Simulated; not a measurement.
# Ta2C: a test of stability by relaxation

Aim: for Ta2C, break the symmetry and see whether a relaxation comes back.

Method: DFT PBEsol, scalar-relativistic, plane waves, PAW.

1 further run of the same task is left out (set aside as unsound or not needed).

### 1 The starting structure

The structure is trigonal, space group P-3m1 (No. 164). The conventional cell has a = 3.095 Å, b = 3.095 Å, c = 4.921 Å, α = 90.00°, β = 90.00°, γ = 120.00°. Around Ta (site symmetry 3m) lie 3 C at 2.18 Å. C (site symmetry -3m) is surrounded by 6 Ta at 2.18 Å.

Coordinates:

```cif
data_structure
_symmetry_space_group_name_H-M 'P-3m1'
_symmetry_Int_Tables_number 164
_cell_length_a 3.0953
_cell_length_b 3.0953
_cell_length_c 4.9211
_cell_angle_alpha 90.000
_cell_angle_beta 90.000
_cell_angle_gamma 120.000
_cell_volume 40.83
loop_
_atom_site_label
_atom_site_type_symbol
_atom_site_symmetry_multiplicity
_atom_site_Wyckoff_symbol
_atom_site_fract_x
_atom_site_fract_y
_atom_site_fract_z
_atom_site_occupancy
Ta1 Ta 2 d 0.33333 0.66667 0.25288 1
C1 C 1 a 0.00000 0.00000 0.00000 1
```

This cell was relaxed beforehand with the same method: volume 13.61 Å³/atom, gap on the mesh none (metal).

### 2 The reference cell

The reference gives a free energy of -19861.6788 eV, pressure -0.01 GPa, largest force 0.020 eV/Å and gap on the mesh none (metal). It was computed beforehand with the settings of the runs below.

### 3 The disturbance

All Ta atoms moved 0.3 Å in one direction. Displacements in the unstrained cell, with the mean shift removed:

| atom | ux (Å) | uy (Å) | uz (Å) |
| --- | --- | --- | --- |
| Ta1 | 0.086 | 0.015 | -0.049 |
| Ta2 | 0.086 | 0.015 | -0.049 |
| C3 | -0.172 | -0.030 | 0.098 |

### 4 Single point of the disturbed structure

File input.yaml:

```yaml
crystal:
  lattice:
    - [3.0953006965, 0.0, 0.0]
    - [-1.5476503483, 2.6806090355, 0.0]
    - [0.0, 0.0, 4.9210802952]
  atoms:
    - { symbol: Ta, position: [0.3639391969, 0.6723462962, 0.2429589518] }
    - { symbol: Ta, position: [0.6972725302, 0.3390129629, 0.7372065644] }
    - { symbol: C, position: [-0.0612117271, -0.0113592591, 0.0198344838] }
basis:
  ecutwfc: 420
kpoints:
  mp_grid: { grid: [12, 12, 8] }
hamiltonian:
  xc: pbesol
scf:
  occupations: { method: gaussian, width: 0.15 }
output:
  forces: true
  stress: true
  eigenvalues: true
```

Launch:

```sh
> dft run input.yaml --threads 1 --pin off --max-ram 2560MiB --backend cpu --events-out ev --progress --plain --runs-dir out
```

Standard output, shortened:

```text
Warning: RAYON_NUM_THREADS=1 ignored (pool sized by the plan → 1); use --threads N
[...]
Pseudopotentials: kind: paw
Pseudopotential: Ta, paw, valence charge 13, recommended cutoff 420 eV (normal), Ta.paw
Pseudopotential: C, paw, valence charge 4, recommended cutoff 420 eV (normal), C.paw
Functional definition: PBEsol
[...]
Crystal: 3 atoms, lattice volume = 40.832 Å³
Basis set: ecut = 420 eV, 785 PW (Γ), exchange–correlation on 48×48×72 points (8 copies of the dense FFT grid, shifted against one another)
Bands: 19, of which v1, the nominal top of the filled ones, is band 15 counted from 1 (14 counted from 0)
Symmetry: 1 space group operations
Space group: P1 (ITA 1), of the structure as read, at distance tolerance 3.4e-5 Å
k-points: 580 of 1152 (time reversal used)
[...]
SCF iter   1: F=—  HF=-19860.799488 eV  |F-HF|=—  |Δ(HF+E_count)|=         —  Δρ=6.61e-3  dr2=1.45e-2  ethr=1.77e-3  ⟨swp⟩=5.0  Hψ=50225  notcnv=0
[...]
SCF iter   6: F=-19860.795707 eV  HF=-19860.795707 eV  |F-HF|=3.14e-8  |Δ(HF+E_count)|=   1.38e-7  Δρ=7.07e-6  dr2=4.29e-8  ethr=3.33e-10  ⟨swp⟩=5.8  Hψ=47116  notcnv=0
[...]
SCF converged after 6 iterations
Free energy (F): -19860.795707 eV
[...]
E sigma→0 (E₀):  -19860.792143 eV
Entropy (-TS):   -0.007128 eV (-2.376 meV/atom)
Fermi energy:    18.566845 eV
[...]
--- Forces (eV/Å), atoms counted from 1 ---
  atom   1  Ta    -3.46063693    -1.34745865     2.58980007
  atom   2  Ta    -1.73832807     0.01049876     0.53165643
  atom   3  C      5.19896686     1.33696360    -3.12148024
[...]
--- Stress (GPa, compression-positive) ---
       10.834750       7.017628      -6.996328
        7.017628       4.412159      -5.684424
       -6.996328      -5.684423       9.010713
  P = ⅓ Tr σ = 8.0859 GPa (80.859 kbar)
--- Band table (eV; the first three rows and the last of 580) ---
  k-point 0: bands = ["-49.1628", "-48.9738", "-16.1726", "-15.4635", "-15.4499", "-15.3486", "-15.2729", "-15.2177", "5.6066", "11.6434", "14.7190", "14.7551", "15.7024", "18.1862", "18.8580", "19.1207", "19.4223", "19.5818", "21.2614"]
[...]
```

Run time: 38 s. Hardware: 1 thread of Arm Neoverse V1, shared host; peak memory 0.66 GiB.

[end of part 1 of 2]
